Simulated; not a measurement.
# GdSF (P4/nmm): the equilibrium volume, part 2 of 4

At what volume is GdSF (P4/nmm) free of pressure?

DFT r²SCAN, scalar-relativistic, plane waves, PAW (the target; the first runs use scalar-relativistic PBE). The steps go on from the part before.

## (3) First run at r²SCAN

input.yaml

```yaml
crystal:
  lattice:
    - [3.8511771329, 0.0, 0.0]
    - [0.0, 3.8511771329, 0.0]
    - [0.0, 0.0, 6.9116412552]
  atoms:
    - { symbol: Gd, position: [0.5, 0.0, 0.2304293558], spin: 7.0 }
    - { symbol: Gd, position: [0.0, 0.5, 0.7695706442], spin: 7.0 }
    - { symbol: S, position: [0.5, 0.0, 0.6446959729] }
    - { symbol: S, position: [0.0, 0.5, 0.3553040271] }
    - { symbol: F, position: [0.0, 0.0, 0.0] }
    - { symbol: F, position: [0.5, 0.5, 0.0] }
basis:
  ecutwfc: 500
  ecutrho_ratio: 4
kpoints:
  mp_grid: { grid: [6, 6, 4] }
hamiltonian:
  xc: r2scan
scf:
  occupations: { method: gaussian, width: 0.05 }
output:
  forces: true
  stress: true
  eigenvalues: true
  populations: true
magnetization:
  spin_polarized: true
relax:
  f_tol: 0.02
  max_steps: 40
  cell: { stress_tol: 0.2, fix: [volume] }
```

Command:

```bash
dft run input.yaml --threads 4 --pin off --max-ram 8192MiB --backend cpu --events-out ev --progress --plain --runs-dir out
```

The program printed:

```text
Warning: RAYON_NUM_THREADS=4 ignored (pool sized by the plan → 4); use --threads N
Gd: projections on atomic orbitals take those of the free atom [Kr 4d10] 4f7 5s2 5p6 5d1 6s2, of charge +0.00 (hamiltonian.pseudopotentials.projection_atoms); the dataset's partial waves leave at most 2.5e-4 of an orbital's norm unspanned inside its sphere
Engine: dft, x86_64-unknown-linux-gnu
Pseudopotentials: kind: paw
Pseudopotential: Gd, paw, valence charge 18, recommended cutoff 500 eV (meta_gga), Gd.paw
Pseudopotential: S, paw, valence charge 6, recommended cutoff 500 eV (meta_gga), S.paw
Pseudopotential: F, paw, valence charge 7, recommended cutoff 500 eV (meta_gga), F.paw
Functional definition: r2SCAN
  parameter k0 = 0.174
  parameter k1 = 0.065
  parameter a1 = 4.9479
  exchange = r2scan_x(k0 = k0, k1 = k1, a1 = a1)
  correlation = r2scan_c
Crystal: 6 atoms, lattice volume = 102.510 Å³
Basis set: ecut = 500 eV, 2581 PW (Γ), exchange–correlation on 120×120×216 points (64 copies of the dense FFT grid, shifted against one another)
Bands: 46, of which v1, the nominal top of the filled ones, is band 31 counted from 1 (30 counted from 0)
Symmetry: 16 space group operations
Space group: P4/nmm (ITA 129), of the structure as read, at distance tolerance 4.7e-5 Å
Magnetic group: BNS 129.411 (UNI 1071), of the structure as read, at distance tolerance 4.7e-5 Å
k-points: 30 of 144
Non-local potential: Gd, projectors of the file, l = 0: 3, l = 1: 2, l = 2: 2, l = 3: 3
Non-local potential: S, projectors of the file, l = 0: 2, l = 1: 2, l = 2: 2
Non-local potential: F, projectors of the file, l = 0: 2, l = 1: 2, l = 2: 1
PAW form: soft (Blöchl's): semilocal exchange-correlation on the pseudo side does not see the compensation charge
PAW frozen core: Gd, regenerated for the run's functional (the file was generated under x = pbe(κ = 0.804, μ = 0.2195149727645171), c = pbe(β = 0.06672455060314922))
PAW frozen core: S, regenerated for the run's functional (the file was generated under x = pbe(κ = 0.804, μ = 0.2195149727645171), c = pbe(β = 0.06672455060314922))
PAW frozen core: F, regenerated for the run's functional (the file was generated under x = pbe(κ = 0.804, μ = 0.2195149727645171), c = pbe(β = 0.06672455060314922))
PAW one-centre angular grid: Gd, 2702 points (default); XC on 224 Gauss nodes
PAW one-centre angular grid: S, 302 points (default); XC on 160 Gauss nodes
PAW one-centre angular grid: F, 302 points (default); XC on 160 Gauss nodes
Initial density: superposition of atomic densities (chi_scale 0.1, normalization cell, long waves kept (reshape's long-wave potential 0.92 eV rms))
Starting moments: Σ|m| = 14 μB on 2 of 6 sites
Initial wavefunctions: pseudopotential atomic-orbital guess
Functional: x = r2scan, c = r2scan; τ floored in thin density (d = 2e-4 eV/Å³)
SCF iter   1: F=—  HF=-22164.777397 eV  |F-HF|=—  |Δ(HF+E_count)|=         —  Δρ=2.15e-1 (↑2.15e-1 ↓2.08e-1)  dr2=3.26e2  dr2_τ=1.85e0  dr2_m=5.27e-2  M=13.676 μB ∫|m|=13.916 μB  β_m=1.00  ethr=3.10e-3  ⟨swp⟩=6.4  Hψ=11054  notcnv=0
Mixer restart at iter 1: flushing history
preconditioner: auto → Kerker (q_TF=auto, 2.509 Å⁻¹)  [metal: Δε(μ)=0.006 eV  Ē_g=12.476 eV  σ=0.050 eV  W_gap=0.06  n_scr=36 (ndim 8)  ℏωp=27.9 eV  f_vac=0.000  D(μ)=9.33/eV (n_scr^D=116)]
spin=Collinear: Kerker preconditioning applied to the charge; magnetization (m = ρ↑ − ρ↓) channel mixes plain (no charge-response kernel on spin).
SCF iter   2: F=—  HF=-22139.096474 eV  |F-HF|=—  |Δ(HF+E_count)|=    2.57e1  Δρ=4.46e-2 (↑4.38e-2 ↓4.46e-2)  dr2=1.63e1  dr2_τ=9.77e-1  dr2_m=4.29e-1  M=14.000 μB ∫|m|=14.002 μB  β_m=1.00  ethr=3.10e-3  ⟨swp⟩=4.2  Hψ=8615  notcnv=0  defer=306  κ⁻¹=1.0e0(r=1)
preconditioner: auto → Resta (q_TF=auto, 2.509 Å⁻¹)  ε∞=5.8  [insulator: Δε(μ)=0.974 eV  Ē_g=12.701 eV  σ=0.050 eV  W_gap=1.00  n_scr=36 (ndim 8)  ℏωp=27.9 eV  f_vac=0.000  D(μ)=0.00/eV (n_scr^D=0)  ε∞_Penn≈5.8]
spin=Collinear: Resta preconditioning applied to the charge; magnetization (m = ρ↑ − ρ↓) channel mixes plain (no charge-response kernel on spin).
SCF iter   3: F=—  HF=-22138.620648 eV  |F-HF|=—  |Δ(HF+E_count)|=   4.76e-1  Δρ=2.44e-2 (↑2.39e-2 ↓2.44e-2)  dr2=9.36e0  dr2_τ=3.37e-2  dr2_m=1.49e-2  M=14.000 μB ∫|m|=14.003 μB  β_m=1.00  ethr=3.10e-3  ⟨swp⟩=3.2  Hψ=6070  notcnv=0  defer=298  κ⁻¹=1.0e-2(r=2)
SCF iter   4: F=—  HF=-22137.978076 eV  |F-HF|=—  |Δ(HF+E_count)|=   6.43e-1  Δρ=1.30e-2 (↑1.30e-2 ↓1.18e-2)  dr2=3.06e0  dr2_τ=1.51e-2  dr2_m=1.54e-2  M=14.000 μB ∫|m|=14.018 μB  β_m=1.00  ethr=3.10e-3  ⟨swp⟩=3.2  Hψ=5893  notcnv=0  defer=301  κ⁻¹=2.7e-3(r=3)
SCF iter   5: F=—  HF=-22137.816169 eV  |F-HF|=—  |Δ(HF+E_count)|=   1.62e-1  Δρ=1.24e-2 (↑1.24e-2 ↓1.04e-2)  dr2=7.85e-1  dr2_τ=5.87e-3  dr2_m=9.81e-3  M=14.000 μB ∫|m|=14.135 μB  β_m=1.00  ethr=3.10e-3  ⟨swp⟩=3.9  Hψ=5521  notcnv=0  defer=301  κ⁻¹=1.5e-4(r=4)
SCF iter   6: F=—  HF=-22137.669618 eV  |F-HF|=—  |Δ(HF+E_count)|=   1.47e-1  Δρ=6.51e-3 (↑5.30e-3 ↓6.51e-3)  dr2=1.63e-1  dr2_τ=1.62e-3  dr2_m=1.75e-3  M=14.000 μB ∫|m|=14.259 μB  β_m=1.00  ethr=1.27e-3  ⟨swp⟩=2.8  Hψ=5445  notcnv=0  defer=304  κ⁻¹=3.5e-5(r=5)
SCF iter   7: F=—  HF=-22137.619933 eV  |F-HF|=—  |Δ(HF+E_count)|=   4.97e-2  Δρ=2.97e-3 (↑2.86e-3 ↓2.97e-3)  dr2=3.44e-2  dr2_τ=5.01e-4  dr2_m=2.64e-4  M=14.000 μB ∫|m|=14.288 μB  β_m=1.00  ethr=2.62e-4  ⟨swp⟩=3.4  Hψ=5521  notcnv=0  defer=304  κ⁻¹=6.2e-6(r=6)
SCF iter   8: F=—  HF=-22137.643965 eV  |F-HF|=—  |Δ(HF+E_count)|=   2.40e-2  Δρ=1.54e-3 (↑1.44e-3 ↓1.54e-3)  dr2=6.75e-3  dr2_τ=1.05e-4  dr2_m=1.64e-5  M=14.000 μB ∫|m|=14.255 μB  β_m=1.00  ethr=5.55e-5  ⟨swp⟩=2.5  Hψ=5046  notcnv=0  defer=304  κ⁻¹=6.2e-6(r=7)
SCF iter   9: F=—  HF=-22137.652983 eV  |F-HF|=—  |Δ(HF+E_count)|=   9.02e-3  Δρ=1.05e-3 (↑9.04e-4 ↓1.05e-3)  dr2=4.06e-3  dr2_τ=6.19e-5  dr2_m=3.55e-5  M=14.000 μB ∫|m|=14.235 μB  β_m=1.00  ethr=1.09e-5  ⟨swp⟩=2.0  Hψ=5456  notcnv=0  defer=304  κ⁻¹=8.4e-7(r=8)
SCF iter  10: F=—  HF=-22137.652552 eV  |F-HF|=—  |Δ(HF+E_count)|=   4.31e-4  Δρ=4.58e-4 (↑3.81e-4 ↓4.58e-4)  dr2=8.67e-4  dr2_τ=1.09e-5  dr2_m=3.35e-6  M=14.000 μB ∫|m|=14.237 μB  β_m=1.00  ethr=6.54e-6  ⟨swp⟩=2.3  Hψ=4500  notcnv=0  defer=304  κ⁻¹=1.0e-5(r=8)
SCF iter  11: F=—  HF=-22137.652314 eV  |F-HF|=—  |Δ(HF+E_count)|=   2.38e-4  Δρ=1.42e-4 (↑1.42e-4 ↓1.30e-4)  dr2=6.51e-5  dr2_τ=1.22e-6  dr2_m=4.28e-7  M=14.000 μB ∫|m|=14.238 μB  β_m=1.00  ethr=1.40e-6  ⟨swp⟩=2.1  Hψ=4101  notcnv=0  defer=304  κ⁻¹=2.8e-6(r=8)
SCF iter  12: F=—  HF=-22137.652324 eV  |F-HF|=—  |Δ(HF+E_count)|=   1.02e-5  Δρ=6.61e-5 (↑5.22e-5 ↓6.61e-5)  dr2=9.78e-6  dr2_τ=2.22e-7  dr2_m=3.21e-7  M=14.000 μB ∫|m|=14.238 μB  β_m=1.00  ethr=1.05e-7  ⟨swp⟩=2.3  Hψ=4520  notcnv=0  defer=304  κ⁻¹=3.8e-6(r=8)
SCF iter  13: F=—  HF=-22137.652336 eV  |F-HF|=—  |Δ(HF+E_count)|=   1.22e-5  Δρ=3.21e-5 (↑3.15e-5 ↓3.21e-5)  dr2=2.70e-6  dr2_τ=3.00e-8  dr2_m=2.92e-8  M=14.000 μB ∫|m|=14.238 μB  β_m=1.00  ethr=1.58e-8  ⟨swp⟩=2.0  Hψ=4597  notcnv=0  defer=304  κ⁻¹=5.9e-7(r=8)
SCF iter  14: F=—  HF=-22137.652337 eV  |F-HF|=—  |Δ(HF+E_count)|=   9.98e-7  Δρ=1.78e-5 (↑1.78e-5 ↓1.70e-5)  dr2=9.01e-7  dr2_τ=2.01e-8  dr2_m=8.62e-9  M=14.000 μB ∫|m|=14.239 μB  β_m=1.00  ethr=4.35e-9  ⟨swp⟩=2.2  Hψ=4556  notcnv=0  defer=304  κ⁻¹=2.3e-6(r=8)
SCF iter  15: F=—  HF=-22137.652338 eV  |F-HF|=—  |Δ(HF+E_count)|=   9.95e-7  Δρ=6.38e-6 (↑6.29e-6 ↓6.38e-6)  dr2=5.04e-8  dr2_τ=2.48e-9  dr2_m=4.15e-9  M=14.000 μB ∫|m|=14.239 μB  β_m=1.00  ethr=1.45e-9  ⟨swp⟩=2.0  Hψ=4620  notcnv=0  defer=304  κ⁻¹=2.6e-6(r=8)
SCF iter  16: F=-22137.652339 eV  HF=-22137.652338 eV  |F-HF|=1.80e-8  |Δ(HF+E_count)|=   4.23e-8  Δρ=4.25e-6 (↑3.82e-6 ↓4.25e-6)  dr2=2.06e-8  dr2_τ=9.41e-10  dr2_m=2.00e-10  M=14.000 μB ∫|m|=14.239 μB  ethr=8.13e-11  ⟨swp⟩=11.2  Hψ=14944  notcnv=0
SCF 1 converged in 16 iterations: F = -22137.652339 eV  dr2 = 2.06e-8
relax step   1: F+E_penalty+E_count = -22137.65233852 eV  Δ(F+E_penalty+E_count) = +0.000e0 eV  max|allowed force component| = 1.778e-1 eV/Å  Δτ_max = 0.0000 Å  P = -1.746 GPa  Ω = 102.510 Å³  fix = [volume]  reactions: volume -1.746 GPa  (16 SCF iters, dr2 threshold 1.00e-7 eV, accepted)
[... 18 lines left out ...]
relax step   2: F+E_penalty+E_count = -22137.64497107 eV  Δ(F+E_penalty+E_count) = +7.367e-3 eV  max|allowed force component| = 2.444e-1 eV/Å  Δτ_max = 0.0480 Å  P = -1.531 GPa  Ω = 102.510 Å³  fix = [volume]  (9 SCF iters, dr2 threshold 6.00e-7 eV, rejected (line search))
[... 18 lines left out ...]
relax step   3: F+E_penalty+E_count = -22137.65641328 eV  Δ(F+E_penalty+E_count) = -4.075e-3 eV  max|allowed force component| = 1.118e-2 eV/Å  Δτ_max = 0.0152 Å  P = -1.692 GPa  Ω = 102.510 Å³  energy of the carried Pulay correction = -2.872e-17 eV  fix = [volume]  reactions: volume -1.692 GPa  (12 SCF iters, accepted)
[... 10 lines left out ...]
relax step   4: F+E_penalty+E_count = -22137.65641140 eV  Δ(F+E_penalty+E_count) = +1.874e-6 eV  max|allowed force component| = 1.118e-2 eV/Å  Δτ_max = 0.0000 Å  P = -1.691 GPa  Ω = 102.510 Å³  fix = [volume]  reactions: volume -1.691 GPa  stress off target by 2.94e-2 GPa on what of the cell is left free  SCF on the basis re-selected at this cell (its energy is not comparable with the rows above)  (5 SCF iters)
basis re-selected at this cell: Δ(F+E_penalty+E_count) = +1.874e-6 eV, ΔP = +0.001 GPa vs the last step (what re-selecting the basis moved, of the pressure what is left beyond the Pulay correction that the steps carried, after the strain that the cell walked since its last selection, with what the two solves' SCF thresholds leave and, on support functions, any second-order correction that the steps lacked; it is no measure of the basis error at this ecutwfc). This SCF's stress stands 2.94e-2 GPa from its target on what of the cell is left free (relax.cell.stress_tol is 2.00e-1 GPa) and its largest allowed force component is 1.12e-2 eV/Å (relax.f_tol is 2.00e-2 eV/Å): within both
SCF converged after 5 iterations
Stability not checked: this state was not tested for a lower state beside it, because the mixer in use, unlike msr1, does not test its closes by its own steps (another_mixer; see scf.mixing.algorithm and scf.lower_state_search)
Magnetization: 14.0000 μB (38.0000 up, 24.0000 down)
Absolute magnetization: 14.2368 μB (∫|ρ↑−ρ↓|, with the PAW one-centre terms)
Spin contamination: 0.0275 ħ² per cell (⟨S²⟩ above its minimum at these occupations)
Per-site moments (μB) at R_I (Å): [(6.925211403239146, 1.0269711961106238), (6.925211403239146, 1.0269711961106234), (-0.04291552586729466, 1.1791075580454164), (-0.04291552586729646, 1.1791075580454162), (-0.005382590349547, 1.0269711961106234), (-0.005382590349547253, 1.0269711961106234)]
Free energy (F): -22137.656411 eV
Harris-Foulkes:  -22137.656411 eV  (|F-HF|=1.35e-10)
Internal energy: -22137.656411 eV  (E = F + TS)
E sigma→0 (E₀):  -22137.656411 eV
Fermi energy:    11.345595 eV
--- Per-component energies (eV) ---
  E_band       = -76.520468
  E_kinetic    = 1435.344707
  E_local      = -5648.036777  (includes V_loc(G=0)·N_el)
  E_nonlocal   = 773.666629
  E_hartree    = 2319.223007
  E_xc         = -797.526585
  E_vxc        = -991.463296  (∫ρ·V_xc dr)
  E_paw        = -14562.051007  (= ΣΔE_a)
  E_vpaw       = -339.910796  (= ΣTr[D̂ρ^β])
  E_aug_tail   = 0.002153  (compensation charges beyond the density's cutoff)
  E_vtau       = 55.430661  (kinetic-family band-sum trace: ∫τ·v_τ [+ j·A + Jᵃ·Aᵃ] dr)
  E_ewald      = -5658.674871
  E_core_change = 0.396334  (= ΣΔE_core)
  E_smearing   = -0.000000  (= −TS)
  E_closure    = 0.000000  (closes the sum)
  Σ components = -22137.656411   (vs F -22137.656411, Δ=0.00e0)
--- Forces (eV/Å), atoms counted from 1 ---
  atom   1  Gd    -0.00000000     0.00000000     0.01118179
  atom   2  Gd     0.00000000    -0.00000000    -0.01118179
  atom   3  S      0.00000000    -0.00000000    -0.00035146
  atom   4  S     -0.00000000     0.00000000     0.00035146
  atom   5  F     -0.00000000     0.00000000    -0.00000000
  atom   6  F      0.00000000    -0.00000000     0.00000000
  max |Σ_I F_I| component: 0.00e0 eV/Å
--- Stress (GPa, compression-positive) ---
       -1.705849       0.000000      -0.000000
        0.000000      -1.705849       0.000000
       -0.000000       0.000000      -1.661778
  P = ⅓ Tr σ = -1.6912 GPa (-16.912 kbar)
--- Band table (eV; the first three rows and the last of 60) ---
  k-point 0 ↑: bands = ["-35.4651", "-35.4540", "-15.1812", "-14.2864", "-12.1103", "-12.1100", "-12.1100", "-12.0630", "-12.0630", "-11.7218", "-1.7832", "-0.9725", "4.1286", "4.1286", "4.4387", "4.5381", "5.5507", "5.5507", "6.1021", "6.1021", "6.1521", "6.1622", "6.1722", "6.1776", "6.1776", "6.1814", "6.2421", "6.2421", "6.3184", "6.3453", "6.4286", "6.4286", "7.6938", "9.0135", "9.0135", "10.3099", "10.6013", "10.6013", "12.0887", "13.8269", "14.3929", "14.6384", "14.9035", "15.1564", "16.2283", "16.2283"]
[... 3 lines left out ...]
--- Relaxed structure (3 steps of the walk, 2 accepted, 1 SCFs on fresh bases) ---
  F+E_penalty+E_count = -22137.65641140 eV   max|allowed force component| = 1.118e-2 eV/Å   (the final SCF, on the basis selected at the relaxed cell)
  cell:  # Å, volume = 102.5105 Å³
    - [3.8552207063904596, 3.9620315508509293e-35, -2.7734220855956504e-34]
    - [3.9620315508509293e-35, 3.8552207063904596, 3.9620315508509293e-35]
    - [-4.9774128385653415e-34, 7.110589769379059e-35, 6.897150218290344]
  atoms:
    - { symbol: Gd, position: [0.5, 3.2557854328890367e-38, 0.2284443044256922] }
    - { symbol: Gd, position: [-5.886460062663323e-35, 0.5, 0.7715556955743079] }
    - { symbol: S, position: [0.5, 6.283665885475781e-36, 0.646889231694215] }
    - { symbol: S, position: [-1.3387789700039597e-34, 0.5, 0.353110768305785] }
    - { symbol: F, position: [1.8180305857252208e-34, -1.2469658207964892e-35, 1.6719009623986966e-34] }
    - { symbol: F, position: [0.5, 0.5, -1.6719009623986966e-34] }
--- Löwdin populations: 6 sites ---
  site symbol       q [e]    m [muB]
     0     Gd     17.0491     7.0427
     1     Gd     17.0491     7.0427
     2      S      6.4231    -0.0475
     3      S      6.4231    -0.0475
     4      F      7.4608    -0.0015
     5      F      7.4608    -0.0015
  spilling = 0.002163 (of n_electrons = 62.000000)
```

Wall time 44 s (4 threads of Intel Xeon Platinum 8488C (Sapphire Rapids), shared host); peak memory 0.92 GiB.

How the relaxation went:

```tsv
step	energy from step 1 (meV/atom)	largest force component (eV/Å)	pressure (GPa)	volume (Å³/atom)
1	0.0	0.178	-1.75	17.085
2	1.2	0.244	-1.53	17.085
3	-0.7	0.011	-1.69	17.085
4	-0.7	0.011	-1.69	17.085
```

Step 1 is the start. Step 2 was tried and not accepted. Step 4 repeats the geometry before it on a plane-wave basis chosen anew for the final cell, which leaves the energy as it was.

Read off: volume 17.085 Å³/atom, pressure -1.69 GPa, mesh gap 1.49 eV, moments in the atoms' spheres Gd 6.93 μB.

(Continued in part 3 of 4.)
